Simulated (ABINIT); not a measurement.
# InPt (R-3m) in ABINIT: single point with LDA

Aim: the single point of InPt with LDA.

Program: ABINIT 10.8.3 (patched build). These are calculated values, not measurements. Logs are shortened: lines on timing, memory, paths and dates and some standing lists are left out, and cuts for length are marked. The log counts tension as positive stress, the text compression.

### 1 The crystal as given

Symmetry: R-3m, No. 166, trigonal system. The conventional cell has a = 3.165 Å, b = 3.165 Å, c = 12.986 Å, α = 90.00°, β = 90.00°, γ = 120.00°. Around Pt (site symmetry -3m) lie 6 In at 2.83 Å and 6 Pt at 3.16 Å. Around In (site symmetry -3m) lie 6 Pt at 2.83 Å and 6 In at 3.16 Å.

The cell comes from a database or a generator and needn't be the stable form of this composition.

### 2 Single point, LDA

Input file run.abi:

```
# Pseudopotentials
pp_dirpath "./"
pseudos "Pt.upf, In.upf"

# Structure
acell 8.8788799438 8.8788799438 8.8788799438
rprim
     0.3367974354     0.1944500900     0.9212798978
    -0.3367974354     0.1944500900     0.9212798978
     0.0000000000    -0.3889001800     0.9212798978
ntypat 2
znucl 78 49
natom 2
typat 1 2
xred
     0.0000000000     0.0000000000     0.0000000000
     0.5000000000     0.5000000000     0.5000000000

# Plane-wave basis
ecut 35.0

# k points
kptopt 1
ngkpt 8 8 8
nshiftk 1
shiftk 0.0 0.0 0.0

# Exchange and correlation
ixc 7

# Bands and occupations
nband 20
occopt 3
tsmear 0.00183747

# SCF cycle
nstep 100
tolvrs 1.0e-10

# Output
iomode 3
prtwf 0
prtden 0
prteig 0
prtebands 0
enunit 2
```

Potentials or basis: PseudoDojo NC SR LDA v0.4.1 standard.

The run is started by

```console
> mpirun --bind-to none -np 4 abinit run.abi > log 2>&1
```

run.abo:

```text
.Version 10.8.3 of ABINIT
 Symmetries : space group R-3 m (#166); Bravais hR (rhombohedral)
================================================================================
 Values of the parameters that define the memory need of the present run
     intxc =       0    ionmov =       0      iscf =       7    lmnmax =       8
     lnmax =       8     mgfft =      48  mpssoang =       4    mqgrid =    3001
     natom =       2  nloc_mem =       1    nspden =       1   nspinor =       1
    nsppol =       1      nsym =      12    n1xccc =    2501    ntypat =       2
    occopt =       3   xclevel =       1
       mpw =        2520          nfft =      110592          nkpt =          65
================================================================================
================================================================================

--------------------------------------------------------------------------------
------------- Echo of variables that govern the present computation ------------
--------------------------------------------------------------------------------
 -outvars: echo values of preprocessed input variables --------
            acell      8.8788799438E+00  8.8788799438E+00  8.8788799438E+00 Bohr
              amu      1.95080000E+02  1.14820000E+02
             ecut      3.50000000E+01 Hartree
           enunit           2
                       outvar_i_n : Printing only first  50 k-points.
              ixc           7
                       outvar_i_n : Printing only first  50 k-points.
         kptrlatt        8    0    0      0    8    0      0    0    8
          kptrlen      4.78461439E+01
            natom           2
            nband          20
            ngfft          48      48      48
             nkpt          65
            nstep         100
             nsym          12
           ntypat           2
                       prtocc : prtvol=0, do not print more k-points.
           occopt           3
           prtden           0
        prtebands           0
           prteig           0
            prtwf           0
            rprim      3.3679743540E-01  1.9445009000E-01  9.2127989780E-01
                      -3.3679743540E-01  1.9445009000E-01  9.2127989780E-01
                       0.0000000000E+00 -3.8890018000E-01  9.2127989780E-01
          spgroup         166
           tolvrs      1.00000000E-10
           tsmear      1.83747000E-03 Hartree
            typat      1  2
                       outvars : Printing only first  50 k-points.
           xangst      0.0000000000E+00  0.0000000000E+00  0.0000000000E+00
                       0.0000000000E+00  0.0000000000E+00  6.4929516730E+00
            xcart      0.0000000000E+00  0.0000000000E+00  0.0000000000E+00
                       0.0000000000E+00  0.0000000000E+00  1.2269900411E+01
             xred      0.0000000000E+00  0.0000000000E+00  0.0000000000E+00
                       5.0000000000E-01  5.0000000000E-01  5.0000000000E-01
            znucl       78.00000   49.00000

================================================================================

 chkinp: Checking input parameters for consistency.

================================================================================
== DATASET  1 ==================================================================

--- !DatasetInfo
iteration_state: {dtset: 1, }
dimensions: {natom: 2, nkpt: 65, mband: 20, nsppol: 1, nspinor: 1, nspden: 1, mpw: 2520, }
cutoff_energies: {ecut:  35.0, pawecutdg:  -1.0, }
electrons: {nelect:   3.10000000E+01, charge:   0.00000000E+00, occopt:   3.00000000E+00, tsmear:   1.83747000E-03, }
meta: {optdriver: 0, ionmov: 0, optcell: 0, iscf: 7, paral_kgb: 0, }
...

 Exchange-correlation functional for the present dataset will be:
  LDA: Perdew-Wang 92 LSD fit to Ceperley-Alder data - ixc=7
  J.P.Perdew and Y.Wang, PRB 45, 13244 (1992)

 Real(R)+Recip(G) space primitive vectors, cartesian coordinates (Bohr,Bohr^-1):
 R(1)=  2.9903840  1.7264990  8.1799336  G(1)=  0.1672026  0.0965345  0.0407501
 R(2)= -2.9903840  1.7264990  8.1799336  G(2)= -0.1672026  0.0965345  0.0407501
 R(3)=  0.0000000 -3.4529980  8.1799336  G(3)=  0.0000000 -0.1930689  0.0407501
 Unit cell volume ucvol=  2.5339283E+02 bohr^3
 Angles (23,13,12)=  3.93637524E+01  3.93637524E+01  3.93637524E+01 degrees

 getcut: wavevector=  0.0000  0.0000  0.0000  ngfft=  48  48  48
         ecut(hartree)=     35.000   => boxcut(ratio)=   2.03115

--- Pseudopotential description ------------------------------------------------
- pspini: atom type   1  psp file is ./Pt.upf
12 -1012 3 -1 1340                            pspcod,pspxc,lmax,lloc,mmax
     nproj     2     2     2     2

- pspini: atom type   2  psp file is ./In.upf
12 -1012 2 -1 1894                            pspcod,pspxc,lmax,lloc,mmax
     nproj     2     2     2     0

   1.60503269E+03                                ecore*ucvol(ha*bohr**3)
--------------------------------------------------------------------------------

================================================================================

--- !BeginCycle
iteration_state: {dtset: 1, }
solver: {iscf: 7, nstep: 100, nline: 4, wfoptalg: 0, }
tolerances: {tolvrs: 1.00E-10, }
...

     iter   Etot(hartree)      deltaE(h)  residm     vres2
 ETOT  1  -196.70644393184    -1.967E+02 3.057E-01 2.981E+02
 ETOT  2  -196.84916806009    -1.427E-01 1.402E-01 1.398E+03
 ETOT  3  -196.94835368553    -9.919E-02 1.156E-02 5.398E+01
 ETOT  4  -196.95123011749    -2.876E-03 7.021E-03 9.459E+00
 ETOT  5  -196.95177939990    -5.493E-04 4.884E-03 1.014E-01
 ETOT  6  -196.95178565788    -6.258E-06 2.675E-03 5.279E-03
 ETOT  7  -196.95178603467    -3.768E-07 1.219E-03 1.255E-05
 ETOT  8  -196.95178603545    -7.791E-10 7.532E-04 2.796E-07
 ETOT  9  -196.95178603548    -2.191E-11 3.536E-04 1.296E-08
 ETOT 10  -196.95178603548    -5.116E-13 2.222E-04 4.621E-11

 At SCF step   10       vres2   =  4.62E-11 < tolvrs=  1.00E-10 =>converged.

 Cartesian components of stress tensor (hartree/bohr^3)
  sigma(1 1)=  3.75623143E-04  sigma(3 2)=  0.00000000E+00
  sigma(2 2)=  3.75623140E-04  sigma(3 1)=  0.00000000E+00
  sigma(3 3)=  4.39196272E-04  sigma(2 1)=  0.00000000E+00

--- !ResultsGS
iteration_state: {dtset: 1, }
comment   : Summary of ground state results
lattice_vectors:
- [  2.9903840,   1.7264990,   8.1799336, ]
- [ -2.9903840,   1.7264990,   8.1799336, ]
- [  0.0000000,  -3.4529980,   8.1799336, ]
lattice_lengths: [   8.87888,    8.87888,    8.87888, ]
lattice_angles: [ 39.364,  39.364,  39.364, ] # degrees, (23, 13, 12)
lattice_volume:   2.5339283E+02
convergence: {deltae: -5.116E-13, res2:  4.621E-11, residm:  2.222E-04, diffor: null, }
etotal    :  -1.96951786E+02
entropy   :   0.00000000E+00
fermie    :   4.06502011E-01
cartesian_stress_tensor: # hartree/bohr^3
- [  3.75623143E-04,   0.00000000E+00,   0.00000000E+00, ]
- [  0.00000000E+00,   3.75623140E-04,   0.00000000E+00, ]
- [  0.00000000E+00,   0.00000000E+00,   4.39196272E-04, ]
pressure_GPa:  -1.1675E+01
xred      :
- [  0.0000E+00,   0.0000E+00,   0.0000E+00, Pt]
- [  5.0000E-01,   5.0000E-01,   5.0000E-01, In]
cartesian_forces: # hartree/bohr
- [ -0.00000000E+00,  -0.00000000E+00,  -0.00000000E+00, ]
- [ -0.00000000E+00,  -0.00000000E+00,  -0.00000000E+00, ]
force_length_stats: {min:   0.00000000E+00, max:   0.00000000E+00, mean:   0.00000000E+00, }
...

 Integrated electronic density in atomic spheres:
 ------------------------------------------------
 Atom  Sphere_radius  Integrated_density
    1        2.00000         14.50315935
    2        2.00000          9.89433980
================================================================================

 ----iterations are completed or convergence reached----

 Mean square residual over all n,k,spin=   66.058E-08; max=  22.219E-05
 reduced coordinates (array xred) for    2 atoms
       0.000000000000      0.000000000000      0.000000000000
       0.500000000000      0.500000000000      0.500000000000
 rms dE/dt=  0.0000E+00; max dE/dt=  0.0000E+00; dE/dt below (all hartree)
    1       0.000000000000      0.000000000000      0.000000000000
    2       0.000000000000      0.000000000000      0.000000000000

 cartesian coordinates (angstrom) at end:
    1      0.00000000000000     0.00000000000000     0.00000000000000
    2      0.00000000000000     0.00000000000000     6.49295167304183

 cartesian forces (hartree/bohr) at end:
    1     -0.00000000000000    -0.00000000000000    -0.00000000000000
    2     -0.00000000000000    -0.00000000000000    -0.00000000000000
 frms,max,avg= 0.0000000E+00 0.0000000E+00   0.000E+00  0.000E+00  0.000E+00 h/b

 cartesian forces (eV/Angstrom) at end:
    1     -0.00000000000000    -0.00000000000000    -0.00000000000000
    2     -0.00000000000000    -0.00000000000000    -0.00000000000000
 frms,max,avg= 0.0000000E+00 0.0000000E+00   0.000E+00  0.000E+00  0.000E+00 e/A
 length scales=  8.878879943800  8.878879943800  8.878879943800 bohr
              =  4.698500921415  4.698500921415  4.698500921415 angstroms
 Fermi (or HOMO) energy (hartree) =   0.40650   Average Vxc (hartree)=  -0.47865
 Eigenvalues (hartree) for nkpt=  65  k points:
 kpt#   1, nband= 20, wtk=  0.00195, kpt=  0.0000  0.0000  0.0000 (reduced coord)
  -3.21083   -1.52740   -1.51840   -1.51840   -0.13824   -0.13595   -0.13595   -0.12530
  -0.12530    0.01837    0.23602    0.30111    0.30111    0.33162    0.33162    0.35724
   0.51203    0.78013    0.78013    0.82815
      occupation numbers for kpt#   1
   2.00000    2.00000    2.00000    2.00000    2.00000    2.00000    2.00000    2.00000
   2.00000    2.00000    2.00000    2.00000    2.00000    2.00000    2.00000    2.00000
   0.00000    0.00000    0.00000    0.00000
 prteigrs : prtvol=0 or 1, do not print more k-points.

 Fermi (or HOMO) energy (eV) =  11.06148   Average Vxc (eV)= -13.02480
 Eigenvalues (   eV  ) for nkpt=  65  k points:
 kpt#   1, nband= 20, wtk=  0.00195, kpt=  0.0000  0.0000  0.0000 (reduced coord)
 -87.37118  -41.56268  -41.31779  -41.31779   -3.76170   -3.69950   -3.69950   -3.40972
  -3.40972    0.49993    6.42238    8.19362    8.19362    9.02386    9.02386    9.72108
  13.93305   21.22829   21.22829   22.53504
 prteigrs : prtvol=0 or 1, do not print more k-points.

--- !EnergyTerms
iteration_state     : {dtset: 1, }
comment             : Components of total free energy in Hartree
kinetic             :  7.90956776679885E+01
hartree             :  3.57678004655372E+01
xc                  : -4.34090839628014E+01
Ewald energy        : -1.39459768983925E+02
psp_core            :  6.33416776186014E+00
local_psp           : -1.28303500408768E+02
non_local_psp       : -6.97672380341176E+00
internal            : -1.96951431263520E+02
'-kT*entropy'       : -3.54771956198364E-04
total_energy        : -1.96951786035476E+02
total_energy_eV     : -5.35933112164715E+03
band_energy         : -1.33025323909715E+01
...

 Cartesian components of stress tensor (hartree/bohr^3)
  sigma(1 1)=  3.75623143E-04  sigma(3 2)=  0.00000000E+00
  sigma(2 2)=  3.75623140E-04  sigma(3 1)=  0.00000000E+00
  sigma(3 3)=  4.39196272E-04  sigma(2 1)=  0.00000000E+00

-Cartesian components of stress tensor (GPa)         [Pressure= -1.1675E+01 GPa]
- sigma(1 1)=  1.10512144E+01  sigma(3 2)=  0.00000000E+00
- sigma(2 2)=  1.10512143E+01  sigma(3 1)=  0.00000000E+00
- sigma(3 3)=  1.29216004E+01  sigma(2 1)=  0.00000000E+00

== END DATASET(S) ==============================================================
================================================================================

 -outvars: echo values of variables after computation  --------
            acell      8.8788799438E+00  8.8788799438E+00  8.8788799438E+00 Bohr
           etotal     -1.9695178604E+02
            fcart     -0.0000000000E+00 -0.0000000000E+00 -0.0000000000E+00
                      -0.0000000000E+00 -0.0000000000E+00 -0.0000000000E+00
            rprim      3.3679743540E-01  1.9445009000E-01  9.2127989780E-01
                      -3.3679743540E-01  1.9445009000E-01  9.2127989780E-01
                       0.0000000000E+00 -3.8890018000E-01  9.2127989780E-01
           strten      3.7562314273E-04  3.7562314027E-04  4.3919627170E-04
                       0.0000000000E+00  0.0000000000E+00  0.0000000000E+00
           xangst      0.0000000000E+00  0.0000000000E+00  0.0000000000E+00
                       0.0000000000E+00  0.0000000000E+00  6.4929516730E+00
             xred      0.0000000000E+00  0.0000000000E+00  0.0000000000E+00
                       5.0000000000E-01  5.0000000000E-01  5.0000000000E-01
 Calculation completed.
```

It took 41 s on 4 MPI ranks of Arm Neoverse V2, shared host; peak memory 0.36 GiB.

Results:

* Free energy: -5359.3311 eV
* Band gap on the k mesh: none (metal or under the smearing width)
* Valence electrons inside the program's atomic spheres: Pt 14.50; In 9.89

Caveat: the cutoff is too short for stress, so the log's stress isn't used. Spin-orbit coupling is left out, which matters for the levels of Pt.
